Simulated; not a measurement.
**CH5FSSi: single points with varied inputs**

Aim: run CH5FSSi under a spread of inputs, and see what each costs and gives.

Program: an electronic-structure code, Gaussian basis. Level of theory: the settings change from run to run. These are calculated values, not measurements.

### 1 The molecule

The structure was relaxed beforehand with PBE0-D4 in a triple-zeta def2 set.

9 atoms, charge 0, spin multiplicity 1.

Atoms are counted from 1 here; the program's logs count them from 0.

Bond lengths: F1–C2 1.390 Å, C2–Si3 1.900 Å, C2–S4 1.790 Å, C2–H5 1.095 Å, Si3–H6 1.483 Å, Si3–H7 1.485 Å, Si3–H8 1.485 Å, S4–H9 1.345 Å. Angles: F1–C2–Si3 109.9°, F1–C2–S4 112.2°, F1–C2–H5 107.3°, Si3–C2–S4 111.9°, Si3–C2–H5 111.0°, S4–C2–H5 104.4°, C2–Si3–H6 108.4°, C2–Si3–H7 110.0°, C2–Si3–H8 107.8°, H6–Si3–H7 110.1°, H6–Si3–H8 110.3°, H7–Si3–H8 110.1°, C2–S4–H9 97.3°.

### 2 rPW86-PBE/x2c-TZVPPall

Options: multiplicity 3.

File in.yaml:

```yaml
crystal:
  periodic: [false, false, false]
  atoms:
    - {symbol: F, position_ang: [-0.778791, 0.206153, -1.758984]}
    - {symbol: C, position_ang: [-0.211625, 0.664548, -0.575123]}
    - {symbol: Si, position_ang: [0.805854, -0.721751, 0.232940]}
    - {symbol: S, position_ang: [-1.435856, 1.334081, 0.545792]}
    - {symbol: H, position_ang: [0.423352, 1.520452, -0.827570]}
    - {symbol: H, position_ang: [1.601397, -0.135729, 1.339147]}
    - {symbol: H, position_ang: [1.706536, -1.343319, -0.770871]}
    - {symbol: H, position_ang: [-0.144544, -1.733392, 0.761591]}
    - {symbol: H, position_ang: [-1.877823, 0.162657, 1.036077]}
basis:
  gaussian: {orbitals: x2c-TZVPPall}
magnetization: {spin_polarized: true, initial_magnetization: 2}
hamiltonian: {xc: {name: rPW86-PBE}}
```

On the command line:

```console
$ dft run in.yaml --threads 2 --pin off --events-out ev --progress --plain --max-ram 4352MiB
```

Standard output:

```text
Functional definition: rPW86-PBE
  name "rPW86-PBE"
  cite "Murray, Lee & Langreth, J. Chem. Theory Comput. 5, 2754 (2009) doi:10.1021/ct900365q"
  cite "Perdew, Burke & Ernzerhof, Phys. Rev. Lett. 77, 3865 (1996) doi:10.1103/PhysRevLett.77.3865"
  parent pbe
  exchange = rpw86_x
  correlation = pbe_c
1225 factors; their error is unknown
mean field evaluation 1: about -22612.1812 eV, gradient 3.7e1 eV
mean field evaluation 2: about -22582.1054 eV, gradient 7.9e1 eV
mean field evaluation 4: about -22618.1280 eV, gradient 1.5e1 eV
mean field evaluation 8: about -22619.4259 eV, gradient 2.6e-1 eV
mean field evaluation 16: about -22619.3939 eV, gradient 7.3e-4 eV
mean field evaluation 32: about -22613.6972 eV, gradient 1.7e1 eV
mean field -22619.39394085 eV, -831.2473953504 hartree, gradient 1.6e-5 eV, S^2 2.004238; 6 other end points of the search recorded, 0 dependent functions left out
reference -22619.39405409 eV, -831.2473995120 hartree; 26, 24 occupied and 190, 192 virtual orbitals, 1225 factors
Total energy: -22619.39405409 eV, -831.2473995120 hartree
Relativity: scalar
```

It took 20 s on 2 threads of Arm Neoverse V1, shared host; peak memory 0.51 GiB.

⟨S²⟩ 2.004.

### 3 B3LYP/cc-pVTZ-DK

Options: charge +1, multiplicity 2, D4 dispersion.

in.yaml: that of step 2 with these lines changed.

```diff
@@ -13,4 +13,5 @@
 basis:
-  gaussian: {orbitals: x2c-TZVPPall}
-magnetization: {spin_polarized: true, initial_magnetization: 2}
-hamiltonian: {xc: {name: rPW86-PBE}}
+  gaussian: {orbitals: cc-pVTZ-DK}
+total_charge: 1
+magnetization: {spin_polarized: true, initial_magnetization: 1}
+hamiltonian: {xc: {name: B3LYP}, dispersion: d4}
```

The command is unchanged.

Standard output:

```text
Functional definition: B3LYP
  name "B3LYP"
  cite "Stephens, Devlin, Chabalowski & Frisch, J. Phys. Chem. 98, 11623 (1994) doi:10.1021/j100096a001"
  cite "Becke, Phys. Rev. A 38, 3098 (1988) doi:10.1103/PhysRevA.38.3098"
  cite "Lee, Yang & Parr, Phys. Rev. B 37, 785 (1988) doi:10.1103/PhysRevB.37.785"
  cite "Vosko, Wilk & Nusair, Can. J. Phys. 58, 1200 (1980) doi:10.1139/p80-159"
  parameter a0 = 0.2
  parameter ax = 0.72
  parameter ac = 0.81
  exchange = (1 - a0 - ax)*slater_x + ax*b88_x + a0*exact_x
  correlation = (1 - ac)*vwn_rpa_c + ac*lyp_c
1182 factors; their error is unknown
mean field evaluation 1: about -22580.7909 eV, gradient 5.0e1 eV
mean field evaluation 2: about -22491.2104 eV, gradient 1.4e2 eV
mean field evaluation 4: about -22589.4981 eV, gradient 1.6e1 eV
mean field evaluation 8: about -22590.4648 eV, gradient 9.3e-2 eV
mean field evaluation 16: about -22590.4811 eV, gradient 7.8e-4 eV
mean field -22590.48112014 eV, -830.1848687871 hartree, gradient 3.2e-5 eV, S^2 0.754898; 2 other end points of the search recorded, 0 dependent functions left out
reference -22590.48137401 eV, -830.1848781167 hartree; 25, 24 occupied and 173, 174 virtual orbitals, 1182 factors
Total energy: -22590.75077262 eV, -830.1947783329 hartree
Relativity: scalar
```

It took 9 s on 2 threads of Arm Neoverse V1, shared host; peak memory 0.57 GiB.

⟨S²⟩ 0.755.

### 4 wPBEh/def2-SVPD

Set apart from the defaults: charge +1, multiplicity 2.

in.yaml: that of step 3 with these lines changed.

```diff
@@ -13,5 +13,5 @@
 basis:
-  gaussian: {orbitals: cc-pVTZ-DK}
+  gaussian: {orbitals: def2-SVPD}
 total_charge: 1
 magnetization: {spin_polarized: true, initial_magnetization: 1}
-hamiltonian: {xc: {name: B3LYP}, dispersion: d4}
+hamiltonian: {xc: {name: wPBEh}}
```

Launched as before.

Standard output:

```text
Functional definition: wPBEh
  name "wPBEh"
  cite "Heyd, Scuseria & Ernzerhof, J. Chem. Phys. 118, 8207 (2003) doi:10.1063/1.1564060"
  cite "Krukau, Vydrov, Izmaylov & Scuseria, J. Chem. Phys. 125, 224106 (2006) doi:10.1063/1.2404663"
  cite "Heyd & Scuseria, J. Chem. Phys. 120, 7274 (2004) doi:10.1063/1.1668634"
  cite "Ernzerhof & Perdew, J. Chem. Phys. 109, 3313 (1998) doi:10.1063/1.476928"
  cite "Perdew, Burke & Ernzerhof, Phys. Rev. Lett. 77, 3865 (1996) doi:10.1103/PhysRevLett.77.3865"
  parent pbe
  parameter a = 0.25
  parameter omega = 0.11/bohr
  exchange = wpbe_x - a*pbe_x_sr(omega) + a*exact_x_sr(omega)
  correlation = pbe_c
1194 factors; their error is unknown
162 factors; integrals over basis functions are off by at most 5.9e-7 eV
mean field evaluation 1: about -22511.6176 eV, gradient 4.3e1 eV
mean field evaluation 2: about -22448.8387 eV, gradient 1.3e2 eV
mean field evaluation 4: about -22519.0220 eV, gradient 1.3e1 eV
mean field evaluation 8: about -22519.6943 eV, gradient 1.9e-1 eV
mean field evaluation 16: about -22519.8498 eV, gradient 3.4e-4 eV
mean field -22519.84978073 eV, -827.5892149394 hartree, gradient 2.7e-5 eV, S^2 0.755372; 3 other end points of the search recorded, 0 dependent functions left out
reference -22519.84984668 eV, -827.5892173630 hartree; 25, 24 occupied and 109, 110 virtual orbitals, 1194 factors
Total energy: -22519.84984668 eV, -827.5892173630 hartree
```

Run time: 8 s. Hardware: 2 threads of Arm Neoverse V1, shared host; peak memory 0.45 GiB.

⟨S²⟩ 0.755.

### 5 PBEsol/def2-mTZVP

Options: charge -1, multiplicity 2, atoms shaken by 0.03 Å, a point charge of 1.00 e beside it, D3(BJ) dispersion.

File in.yaml:

```yaml
crystal:
  periodic: [false, false, false]
  atoms:
    - {symbol: F, position_ang: [-0.813198, 0.201528, -1.756211]}
    - {symbol: C, position_ang: [-0.236061, 0.649743, -0.569179]}
    - {symbol: Si, position_ang: [0.779461, -0.692008, 0.230680]}
    - {symbol: S, position_ang: [-1.449300, 1.364327, 0.549773]}
    - {symbol: H, position_ang: [0.424736, 1.519894, -0.865057]}
    - {symbol: H, position_ang: [1.592559, -0.138316, 1.323449]}
    - {symbol: H, position_ang: [1.748798, -1.392621, -0.813088]}
    - {symbol: H, position_ang: [-0.113876, -1.797166, 0.723956]}
    - {symbol: H, position_ang: [-1.894816, 0.136429, 1.028774]}
basis:
  gaussian: {orbitals: def2-mTZVP, point_charges: [{charge: 1.00, position_ang: [6.465, 0.828, -0.337]}]}
total_charge: -1
magnetization: {spin_polarized: true, initial_magnetization: 1}
hamiltonian: {xc: {name: PBEsol}, dispersion: d3bj}
output: {forces: true}
```

Same command.

Standard output:

```text
Functional definition: PBEsol
  name "PBEsol"
  cite "Perdew et al., Phys. Rev. Lett. 100, 136406 (2008) doi:10.1103/PhysRevLett.100.136406"
  cite "Perdew, Burke & Ernzerhof, Phys. Rev. Lett. 77, 3865 (1996) doi:10.1103/PhysRevLett.77.3865"
  parent pbesol
  exchange = pbesol_x
  correlation = pbesol_c
987 factors; their error is unknown
mean field evaluation 1: about -22488.8010 eV, gradient 2.8e1 eV
mean field evaluation 2: about -22481.8669 eV, gradient 5.3e1 eV
mean field evaluation 4: about -22492.3319 eV, gradient 7.1e0 eV
mean field evaluation 8: about -22492.6938 eV, gradient 1.7e-1 eV
mean field evaluation 16: about -22492.6668 eV, gradient 4.2e-4 eV
mean field evaluation 32: about -22492.2561 eV, gradient 1.5e0 eV
mean field -22492.66680281 eV, -826.5902589262 hartree, gradient 1.9e-5 eV, S^2 0.751382; 5 other end points of the search recorded, 0 dependent functions left out
the calculation of the forces begins
reference -22492.66684444 eV, -826.5902604561 hartree; 26, 25 occupied and 71, 72 virtual orbitals, 987 factors
Total energy: -22492.74520750 eV, -826.5931402455 hartree
Atom 0 at    -0.813198     0.201528    -1.756211 Å, force    -0.399093    -0.398047    -0.742696 eV/Å
Atom 1 at    -0.236061     0.649743    -0.569179 Å, force     0.230744     1.085740    -0.599266 eV/Å
Atom 2 at     0.779461    -0.692008     0.230680 Å, force     1.451774    -1.859792    -0.651420 eV/Å
Atom 3 at    -1.449300     1.364327     0.549773 Å, force    -0.535006     1.360457     0.483548 eV/Å
Atom 4 at     0.424736     1.519894    -0.865057 Å, force    -0.216204    -0.405981     0.431143 eV/Å
Atom 5 at     1.592559    -0.138316     1.323449 Å, force     0.436607     0.364867     0.443272 eV/Å
Atom 6 at     1.748798    -1.392621    -0.813088 Å, force    -0.415783     0.491152     0.613320 eV/Å
Atom 7 at    -0.113876    -1.797166     0.723956 Å, force    -0.338987     0.177474     0.056972 eV/Å
Atom 8 at    -1.894816     0.136429     1.028774 Å, force     0.144849    -0.746185    -0.056372 eV/Å
Dipole moment:    -0.673084     0.237451    -0.083411 e Å
```

Run time: 4.2 s. Hardware: 2 threads of Arm Neoverse V1, shared host.

Largest force 2.448 eV/Å, ⟨S²⟩ 0.751.

### 6 SVWN5/x2c-TZVPPall

Set apart from the defaults: unrestricted orbitals, coordinates scaled by 1.25, the search for lower states set to full.

File in.yaml:

```yaml
crystal:
  periodic: [false, false, false]
  atoms:
    - {symbol: F, position_ang: [-0.973489, 0.257691, -2.198730]}
    - {symbol: C, position_ang: [-0.264531, 0.830685, -0.718904]}
    - {symbol: Si, position_ang: [1.007318, -0.902189, 0.291175]}
    - {symbol: S, position_ang: [-1.794820, 1.667601, 0.682240]}
    - {symbol: H, position_ang: [0.529190, 1.900566, -1.034463]}
    - {symbol: H, position_ang: [2.001746, -0.169661, 1.673933]}
    - {symbol: H, position_ang: [2.133171, -1.679149, -0.963588]}
    - {symbol: H, position_ang: [-0.180680, -2.166740, 0.951989]}
    - {symbol: H, position_ang: [-2.347278, 0.203321, 1.295097]}
basis:
  gaussian: {orbitals: x2c-TZVPPall}
magnetization: {spin_polarized: true, initial_magnetization: 0}
hamiltonian: {xc: {name: SVWN5}}
scf: {lower_state_search: full}
output: {forces: true}
```

The command is unchanged.

Standard output:

```text
Functional definition: SVWN5
  name "SVWN5"
  cite "Dirac, Proc. Camb. Phil. Soc. 26, 376 (1930) doi:10.1017/S0305004100016108"
  cite "Slater, Phys. Rev. 81, 385 (1951) doi:10.1103/PhysRev.81.385"
  cite "Vosko, Wilk & Nusair, Can. J. Phys. 58, 1200 (1980) doi:10.1139/p80-159"
  exchange = slater_x
  correlation = vwn5_c
1225 factors; their error is unknown
mean field evaluation 1: about -22492.0568 eV, gradient 2.5e1 eV
mean field evaluation 2: about -22456.3610 eV, gradient 9.5e1 eV
mean field evaluation 4: about -22493.6031 eV, gradient 1.8e1 eV
mean field evaluation 8: about -22494.9664 eV, gradient 1.2e-1 eV
mean field evaluation 16: about -22494.9351 eV, gradient 5.7e-3 eV
mean field -22494.93510592 eV, -826.6736175280 hartree, gradient 8.9e-5 eV, S^2 0.000000; 0 other end points of the search recorded, 0 dependent functions left out
the calculation of the forces begins
reference -22494.93514655 eV, -826.6736190209 hartree; 25, 25 occupied and 191, 191 virtual orbitals, 1225 factors
Total energy: -22494.93514655 eV, -826.6736190209 hartree
Relativity: scalar
Atom 0 at    -0.973489     0.257691    -2.198730 Å, force     1.955888     1.624764     4.125074 eV/Å
Atom 1 at    -0.264531     0.830685    -0.718904 Å, force     0.049460     0.694780    -1.015823 eV/Å
Atom 2 at     1.007318    -0.902189     0.291175 Å, force    -0.345701    -0.066922    -0.112562 eV/Å
Atom 3 at    -1.794820     1.667601     0.682240 Å, force     1.220420    -4.365538    -1.012557 eV/Å
Atom 4 at     0.529190     1.900566    -1.034463 Å, force    -2.652459    -3.164365     0.727035 eV/Å
Atom 5 at     2.001746    -0.169661     1.673933 Å, force    -1.586060    -1.043674    -2.169268 eV/Å
Atom 6 at     2.133171    -1.679149    -0.963588 Å, force    -1.770362     1.259415     1.913828 eV/Å
Atom 7 at    -0.180680    -2.166740     0.951989 Å, force     1.822340     2.014878    -1.028608 eV/Å
Atom 8 at    -2.347278     0.203321     1.295097 Å, force     1.306474     3.046661    -1.427118 eV/Å
Dipole moment:     0.399344    -0.108477     0.496777 e Å
```

It took 3.5 s on 2 threads of Arm Neoverse V1, shared host; peak memory 0.28 GiB.

Largest force 4.846 eV/Å, dipole 3.11 D, ⟨S²⟩ 0.000.

[end of part 1 of 2]
